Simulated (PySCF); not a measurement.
**Solver options tried on BiF (triplet)**

The same problem is solved with other solver options, one edit a run.

The runs use PySCF 2.14.0; method and basis as typed in the scripts.

6 further runs of the same task are left out: 6 that didn't finish.

### 1 Where the work starts

BiF (triplet): 2 atoms, charge 0, spin multiplicity 3.

Bond lengths: Bi1–F2 1.971 Å.

### 2 The base run

File input.py:

```python
from pyscf import gto, dft

mol = gto.M(
    atom='Bi 0 0 0; F 0 0 1.971',
    basis='sbkjc',
    ecp={'Bi': 'sbkjc', 'F': 'sbkjc'},
    charge=0,
    spin=2,
    symmetry=True,
    verbose=4,
)
mf = dft.UKS(mol, xc='m062x')
mf.kernel()
mf.dip_moment()
print('orbital energies (hartree):', [e[max(0, n-3):n+3].round(4) for e, n in zip(mf.mo_energy, mol.nelec)])
```

Started as:

```sh
> OMP_NUM_THREADS=1 python input.py
```

The log of this run is left out.

Base result: E(SCF) = -29.597471 Eh, 11 cycles, ⟨S²⟩ = 2.002, μ = 3.92 D.

The bond length is a typed value, not an optimised one. The triplet is typed in the script; nothing here shows that it is the ground state.

### 3 DIIS space 12

Run 1 changes DIIS space: default → 12.

Changes to input.py since step 2:

```diff
@@ -12,2 +12,3 @@
 mf = dft.UKS(mol, xc='m062x')
+mf.diis_space = 12
 mf.kernel()
```

Started as:

```sh
> OMP_NUM_THREADS=1 python input.py
```

The program printed (excerpt; [...] marks lines left out):

```text
[lines on the frontier levels of each cycle are left out]
PySCF version 2.14.0

[INPUT] verbose = 4
[INPUT] num. atoms = 2
[INPUT] num. electrons = 12
[INPUT] charge = 0
[INPUT] spin (= nelec alpha-beta = 2S) = 2
[INPUT] symmetry True subgroup None
[INPUT] Mole.unit = angstrom
[INPUT] Symbol           X                Y                Z      unit          X                Y                Z       unit  Magmom
[INPUT]  1 Bi     0.000000000000   0.000000000000   0.000000000000 AA    0.000000000000   0.000000000000   0.000000000000 Bohr   0.0
[INPUT]  2 F      0.000000000000   0.000000000000   1.971000000000 AA    0.000000000000   0.000000000000   3.724650191518 Bohr   0.0

nuclear repulsion = 9.39685559726027
point group symmetry = Coov
symmetry origin: [0.         0.         0.36436795]
symmetry axis x: [1. 0. 0.]
symmetry axis y: [0. 1. 0.]
symmetry axis z: [0. 0. 1.]
num. orbitals of irrep A1 = 8
num. orbitals of irrep E1x = 4
num. orbitals of irrep E1y = 4
number of shells = 8
number of NR pGTOs = 36
number of NR cGTOs = 16
basis = sbkjc
ecp = {'Bi': 'sbkjc', 'F': 'sbkjc'}

******** <class 'pyscf.dft.uks_symm.SymAdaptedUKS'> ********
method = SymAdaptedUKS
initial guess = minao
damping factor = 0
level_shift factor = 0
DIIS = <class 'pyscf.scf.diis.CDIIS'>
diis_start_cycle = 1
diis_space = 12
diis_damp = 0
SCF conv_tol = 1e-09
SCF conv_tol_grad = None
SCF max_cycles = 50
direct_scf = True
direct_scf_tol = 1e-13
number electrons alpha = 7  beta = 5
XC library pyscf.dft.libxc version 7.0.0
    S. Lehtola, C. Steigemann, M. J.T. Oliveira, and M. A.L. Marques.,  SoftwareX 7, 1–5 (2018)
XC functionals = m062x
    Y. Zhao and D. G. Truhlar.,  Theor. Chem. Acc. 120, 215 (2008)
    Y. Zhao and D. G. Truhlar.,  Theor. Chem. Acc. 120, 215 (2008)
radial grids:
    Treutler-Ahlrichs [JCP 102, 346 (1995); DOI:10.1063/1.469408] (M4) radial grids

becke partition: Becke, JCP 88, 2547 (1988); DOI:10.1063/1.454033
pruning grids: <function nwchem_prune>
grids dens level: 3
symmetrized grids: True
atomic radii adjust function: <function treutler_atomic_radii_adjust>
small_rho_cutoff = 0
Freeze 0 electrons in irreps []
    12 free electrons in irreps A1 E1x E1y
Set gradient conv threshold to 3.16228e-05
tot grids = 37712
init E= -28.3499597110921

cycle= 1 E= -27.741094787907  delta_E= 0.609  |g|= 1.95  |ddm|=  2.3
cycle= 2 E= -27.9066758810368  delta_E= -0.166  |g|= 1.67  |ddm|=  2.5
cycle= 3 E= -29.5829358642077  delta_E= -1.68  |g|= 0.145  |ddm|= 1.62
cycle= 4 E= -29.5958515679694  delta_E= -0.0129  |g|= 0.0531  |ddm|= 0.22
cycle= 5 E= -29.5972244424755  delta_E= -0.00137  |g|= 0.0179  |ddm|= 0.0504
cycle= 6 E= -29.5974621568292  delta_E= -0.000238  |g|= 0.00286  |ddm|= 0.0323
cycle= 7 E= -29.5974699037538  delta_E= -7.75e-06  |g|= 0.000688  |ddm|= 0.00456
cycle= 8 E= -29.5974712503825  delta_E= -1.35e-06  |g|= 0.000318  |ddm|= 0.00291
cycle= 9 E= -29.5974713376589  delta_E= -8.73e-08  |g|= 3.14e-05  |ddm|= 0.000637
cycle= 10 E= -29.5974713405174  delta_E= -2.86e-09  |g|= 1.16e-05  |ddm|= 0.00015
cycle= 11 E= -29.5974713406044  delta_E= -8.7e-11  |g|= 8.69e-07  |ddm|= 1.95e-05
Extra cycle  E= -29.5974713406045  delta_E= -1.07e-13  |g|= 1.11e-06  |ddm|= 1.75e-06
converged SCF energy = -29.5974713406045  <S^2> = 2.0018934  2S+1 = 3.001262
Dipole moment(X, Y, Z, Debye):  0.00000,  0.00000, -3.92275
orbital energies (hartree): [array([-0.4608, -0.255 , -0.255 , -0.0311,  0.1412,  0.1412]), array([-0.4594, -0.4594, -0.4466, -0.1095, -0.1095, -0.0327])]
```

Wall time 1.8 s (1 thread of Intel Xeon Platinum 8488C, shared host).

Result: E(SCF) = -29.597471 Eh (no change), 11 cycles, ⟨S²⟩ = 2.002, μ = 3.92 D.

### 4 Smearing width 0.01 hartree

Run 2 changes smearing width: none → 0.01 hartree.

Changes to input.py since step 2:

```diff
@@ -1,2 +1,2 @@
-from pyscf import gto, dft
+from pyscf import gto, dft, scf
 
@@ -12,2 +12,3 @@
 mf = dft.UKS(mol, xc='m062x')
+mf = scf.addons.smearing_(mf, sigma=0.01, method='fermi')
 mf.kernel()
```

Started as:

```sh
> OMP_NUM_THREADS=1 python input.py
```

The program printed:

```text
[... 28 set-up lines left out, the same as in an earlier log ...]
******** <class 'pyscf.scf.smearing.SmearingSymAdaptedUKS'> ********
method = SmearingSymAdaptedUKS
[... 5 set-up lines left out, the same as in an earlier log ...]
diis_space = 8
[... 25 set-up lines left out, the same as in an earlier log ...]
init E= -28.3499597110921
    sigma = 0.01  Optimized mu = -0.0363720521413  entropy = 2.79827950706
    Total E(T) = -27.613230012449  Free energy = -27.6412128075196  E0 = -27.6272214099843
cycle= 1 E= -27.613230012449  delta_E= 0.737  |g|= 2.68  |ddm|= 2.15
    sigma = 0.01  Optimized mu = -0.180233939427  entropy = 2.7798353755
    Total E(T) = -27.7834712853562  Free energy = -27.8112696391111  E0 = -27.7973704622336
cycle= 2 E= -27.7834712853562  delta_E= -0.17  |g|=  2.3  |ddm|= 2.36
    sigma = 0.01  Optimized mu = -0.183263625242  entropy = 2.77278599675
    Total E(T) = -29.4828629248576  Free energy = -29.5105907848251  E0 = -29.4967268548413
cycle= 3 E= -29.4828629248576  delta_E= -1.7  |g|= 0.374  |ddm|=  1.5
    sigma = 0.01  Optimized mu = -0.186195395409  entropy = 2.77260666049
    Total E(T) = -29.5117910653506  Free energy = -29.5395171319555  E0 = -29.525654098653
cycle= 4 E= -29.5117910653506  delta_E= -0.0289  |g|= 0.135  |ddm|= 0.165
    sigma = 0.01  Optimized mu = -0.178973069766  entropy = 2.77260338453
    Total E(T) = -29.5170725968563  Free energy = -29.5447986307016  E0 = -29.530935613779
cycle= 5 E= -29.5170725968563  delta_E= -0.00528  |g|= 0.00371  |ddm|= 0.0948
    sigma = 0.01  Optimized mu = -0.180468261884  entropy = 2.77260288302
    Total E(T) = -29.5170860185829  Free energy = -29.5448120474131  E0 = -29.530949032998
cycle= 6 E= -29.5170860185829  delta_E= -1.34e-05  |g|= 0.00325  |ddm|= 0.0082
    sigma = 0.01  Optimized mu = -0.180118080796  entropy = 2.77260307585
    Total E(T) = -29.5170889392407  Free energy = -29.5448149699992  E0 = -29.5309519546199
cycle= 7 E= -29.5170889392407  delta_E= -2.92e-06  |g|= 0.000494  |ddm|= 0.00252
    sigma = 0.01  Optimized mu = -0.180208057995  entropy = 2.77260302206
    Total E(T) = -29.5170890342689  Free energy = -29.5448150644895  E0 = -29.5309520493792
cycle= 8 E= -29.5170890342689  delta_E= -9.5e-08  |g|= 1.53e-05  |ddm|= 0.000575
    sigma = 0.01  Optimized mu = -0.180200259154  entropy = 2.77260302236
    Total E(T) = -29.5170890344211  Free energy = -29.5448150646447  E0 = -29.5309520495329
cycle= 9 E= -29.5170890344211  delta_E= -1.52e-10  |g|= 7.5e-06  |ddm|= 2.84e-05
    sigma = 0.01  Optimized mu = -0.180201401097  entropy = 2.77260302127
    Total E(T) = -29.5170890344168  Free energy = -29.5448150646295  E0 = -29.5309520495231
Extra cycle  E= -29.5170890344168  delta_E= 4.3e-12  |g|= 1.13e-05  |ddm|= 1.13e-05
converged SCF energy = -29.5170890344168  <S^2> = -1.0658141e-14  2S+1 = 1
Dipole moment(X, Y, Z, Debye):  0.00000,  0.00000, -3.82065
orbital energies (hartree): [array([-0.4604, -0.1802, -0.1802, -0.0342,  0.1258,  0.1258]), array([-0.4768, -0.4768, -0.4604, -0.1802, -0.1802, -0.0342])]
```

Run time: 1.7 s. Hardware: 1 thread of Intel Xeon Platinum 8488C, shared host.

This run: E(SCF) = -29.517089 Eh, 9 cycles, ⟨S²⟩ = 0.000, μ = 3.82 D.

Smearing with one chemical potential does not keep the typed spin. The energy is that at the smeared occupations, without the entropy term. Smearing with one chemical potential need not keep the typed spin, and ⟨S²⟩ has no meaning at fractional occupations. Both spins end with the same levels: the smearing has lost the typed open shell.

### 5 Second-order solver on

Run 3 changes second-order solver: off → on.

Changes to input.py since step 2:

```diff
@@ -12,2 +12,3 @@
 mf = dft.UKS(mol, xc='m062x')
+mf = mf.newton()
 mf.kernel()
```

Started as:

```sh
> OMP_NUM_THREADS=1 python input.py
```

The program printed (excerpt; [...] marks lines left out):

```text
[lines on the frontier levels of each cycle are left out]
[... 30 set-up lines left out, the same as in an earlier log ...]
******** <class 'pyscf.soscf.newton_ah.SecondOrderSymAdaptedUKS'> ********
method = SecondOrderSymAdaptedUKS
[... 27 set-up lines left out, the same as in an earlier log ...]
******** <class 'pyscf.dft.uks_symm.SymAdaptedUKS'> Newton solver flags ********
SCF tol = 1e-09
conv_tol_grad = None
max. SCF cycles = 50
[... 2 set-up lines left out, the same as in an earlier log ...]
max_cycle_inner = 12
max_stepsize = 0.05
ah_start_tol = 1e+09
ah_level_shift = 0
ah_conv_tol = 1e-12
ah_lindep = 1e-14
ah_start_cycle = 1
ah_max_cycle = 40
ah_grad_trust_region = 2.5
kf_interval = 4
kf_trust_region = 5
canonicalization = True
Set conv_tol_grad to 3.16228e-05
[... 1 set-up line left out, the same as in an earlier log ...]
[... 1 set-up line left out, the same as in an earlier log ...]
[... 1 set-up line left out, the same as in an earlier log ...]
[... 1 set-up line left out, the same as in an earlier log ...]
[... 1 set-up line left out, the same as in an earlier log ...]
[... 1 set-up line left out, the same as in an earlier log ...]
[... 1 set-up line left out, the same as in an earlier log ...]
Initial guess E= -27.741094787907  |g|= 1.94858
macro= 0  E= -29.3408482630483  delta_E= -1.59975  |g|= 0.670533  3 KF 15 JK
macro= 1  E= -29.5943566685584  delta_E= -0.253508  |g|= 0.13248  3 KF 11 JK
macro= 2  E= -29.5974685563999  delta_E= -0.00311189  |g|= 0.00903494  3 KF 9 JK
macro= 3  E= -29.5974713405207  delta_E= -2.78412e-06  |g|= 0.000209512  2 KF 7 JK
macro= 4  E= -29.5974713405207  delta_E= 1.42109e-14  |g|= 7.11193e-06  1 KF 2 JK
Canonicalize SCF orbitals
macro X = 5  E=-29.5974713405207  |g|= 7.11193e-06  total 13 KF 50 JK
converged SCF energy = -29.5974713405207  <S^2> = 2.0018932  2S+1 = 3.0012619
Dipole moment(X, Y, Z, Debye):  0.00000,  0.00000, -3.92279
orbital energies (hartree): [array([-0.4608, -0.255 , -0.255 , -0.0311,  0.1412,  0.1412]), array([-0.4594, -0.4594, -0.4466, -0.1095, -0.1095, -0.0327])]
```

Run time: 4.5 s. Hardware: 1 thread of Intel Xeon Platinum 8488C, shared host.

Outcome: E(SCF) = -29.597471 Eh (no change), 5 macro-iterations, ⟨S²⟩ = 2.002, μ = 3.92 D.

### 6 Initial guess mod_huckel

Run 4 changes initial guess: minao → mod_huckel.

Changes to input.py since step 2:

```diff
@@ -12,2 +12,3 @@
 mf = dft.UKS(mol, xc='m062x')
+mf.init_guess = 'mod_huckel'
 mf.kernel()
```

Started as:

```sh
> OMP_NUM_THREADS=1 python input.py
```

The program printed:

```text
[lines on the frontier levels of each cycle are left out]
[... 30 set-up lines left out, the same as in an earlier log ...]
initial guess = mod_huckel
[... 29 set-up lines left out, the same as in an earlier log ...]
Initial guess from on-the-fly Huckel, doi:10.1021/acs.jctc.8b01089,
employing the updated GWH rule from doi:10.1021/ja00480a005.
Spherically averaged atomic HF for {'Bi', 'F'}
[... 1 set-up line left out, the same as in an earlier log ...]
******** <class 'pyscf.scf.atom_hf.AtomSphAverageRHF'> ********
method = AtomSphAverageRHF
[... 12 set-up lines left out, the same as in an earlier log ...]
atom = Bi
[... 1 set-up line left out, the same as in an earlier log ...]
Initial guess from minao.
init E= -5.00729668558318
cycle= 1 E= -5.06228769011169  delta_E= -0.055  |g|=    0  |ddm|=    1
cycle= 2 E= -5.06239033686121  delta_E= -0.000103  |g|=    0  |ddm|= 0.0388
cycle= 3 E= -5.06239106423667  delta_E= -7.27e-07  |g|=    0  |ddm|= 0.00304
cycle= 4 E= -5.0623910654109  delta_E= -1.17e-09  |g|=    0  |ddm|= 0.000144
cycle= 5 E= -5.06239106541094  delta_E= -3.55e-14  |g|=    0  |ddm|= 4.33e-07
Extra cycle  E= -5.06239106541095  delta_E= -8.88e-15  |g|=    0  |ddm|= 3.34e-07
Atomic HF for atom  Bi  converged. SCF energy = -5.06239106541095

******** <class 'pyscf.scf.atom_hf.AtomSphAverageRHF'> ********
method = AtomSphAverageRHF
initial guess = minao
damping factor = 0
level_shift factor = 0
DIIS = <class 'pyscf.scf.diis.CDIIS'>
diis_start_cycle = 1
diis_space = 8
diis_damp = 0
SCF conv_tol = 1e-09
SCF conv_tol_grad = None
SCF max_cycles = 50
direct_scf = True
direct_scf_tol = 1e-13
atom = F
Set gradient conv threshold to 3.16228e-05
Initial guess from minao.
init E= -22.5228972862743
cycle= 1 E= -23.3000202683704  delta_E= -0.777  |g|=    0  |ddm|= 2.31
cycle= 2 E= -23.4281930395086  delta_E= -0.128  |g|=    0  |ddm|= 0.817
cycle= 3 E= -23.4520709732022  delta_E= -0.0239  |g|=    0  |ddm|= 0.241
cycle= 4 E= -23.4520863806465  delta_E= -1.54e-05  |g|=    0  |ddm|= 0.00781
cycle= 5 E= -23.4520864192704  delta_E= -3.86e-08  |g|=    0  |ddm|= 0.000199
cycle= 6 E= -23.4520864237985  delta_E= -4.53e-09  |g|=    0  |ddm|= 4.99e-05
cycle= 7 E= -23.4520864251724  delta_E= -1.37e-09  |g|=    0  |ddm|= 2.28e-05
cycle= 8 E= -23.4520864257645  delta_E= -5.92e-10  |g|=    0  |ddm|= 1.3e-05
Extra cycle  E= -23.4520864265684  delta_E= -8.04e-10  |g|=    0  |ddm|= 6.75e-05
Atomic HF for atom  F  converged. SCF energy = -23.4520864265684

tot grids = 37712
init E= -29.4743523561473
cycle= 1 E= -29.4219258778383  delta_E= 0.0524  |g|= 0.675  |ddm|= 1.02
cycle= 2 E= -29.3713624919063  delta_E= 0.0506  |g|= 0.719  |ddm|= 0.955
cycle= 3 E= -29.5970552763975  delta_E= -0.226  |g|= 0.0168  |ddm|= 0.538
cycle= 4 E= -29.5974225313592  delta_E= -0.000367  |g|= 0.00545  |ddm|= 0.0491
cycle= 5 E= -29.5974647254035  delta_E= -4.22e-05  |g|= 0.00152  |ddm|= 0.0129
cycle= 6 E= -29.597470733019  delta_E= -6.01e-06  |g|= 0.000431  |ddm|= 0.0057
cycle= 7 E= -29.5974713048196  delta_E= -5.72e-07  |g|= 0.000113  |ddm|= 0.00194
cycle= 8 E= -29.5974713397289  delta_E= -3.49e-08  |g|= 1.89e-05  |ddm|= 0.000473
cycle= 9 E= -29.5974713406021  delta_E= -8.73e-10  |g|= 1.38e-06  |ddm|= 7.92e-05
Extra cycle  E= -29.5974713406047  delta_E= -2.59e-12  |g|= 5.01e-07  |ddm|= 3.2e-06
converged SCF energy = -29.5974713406047  <S^2> = 2.0018934  2S+1 = 3.001262
Dipole moment(X, Y, Z, Debye):  0.00000,  0.00000, -3.92275
orbital energies (hartree): [array([-0.4608, -0.255 , -0.255 , -0.0311,  0.1412,  0.1412]), array([-0.4594, -0.4594, -0.4466, -0.1095, -0.1095, -0.0327])]
```

Wall time 1.7 s (1 thread of Intel Xeon Platinum 8488C, shared host).

Outcome: E(SCF) = -29.597471 Eh (no change), 9 cycles, ⟨S²⟩ = 2.002, μ = 3.92 D.

### 7 Side by side

```tsv
run	E(SCF) (hartree)	from base (eV)	cycles	gap, α spin (eV)	SCF dipole (D)
base	-29.597471	0	11	6.09	3.92
DIIS space 12	-29.597471	0.0000	11	6.09	3.92
smearing width 0.01 hartree	-29.517089	not comparable	9	n/a	3.82
second-order solver on	-29.597471	0.0000	5 macro	6.09	3.92
initial guess mod_huckel	-29.597471	0.0000	9	6.09	3.92
```

Wall time on 1 thread of Intel Xeon Platinum 8488C, shared host, start-up included: base 1.9 s; DIIS space 12 1.8 s; smearing width 0.01 hartree 1.7 s; second-order solver on 4.5 s; initial guess mod_huckel 1.7 s.

Distance from each run's final energy (log10 hartree) by cycle:

```tsv
run	cycle 1	cycle 2	cycle 3	cycle 5	cycle 8	cycle 12
base	0.3	0.2	-1.8	-3.6	-7.0	done
DIIS space 12	0.3	0.2	-1.8	-3.6	-7.0	done
smearing width 0.01 hartree	0.3	0.2	-1.5	-4.8	-9.8	done
second-order solver on	-0.6	-2.5	-5.6	< -11	done	done
initial guess mod_huckel	-0.8	-0.6	-3.4	-5.2	-9.1	done
```

**Reading.** No change of the SCF energy comes from DIIS space 12 or second-order solver on or initial guess mod_huckel. 
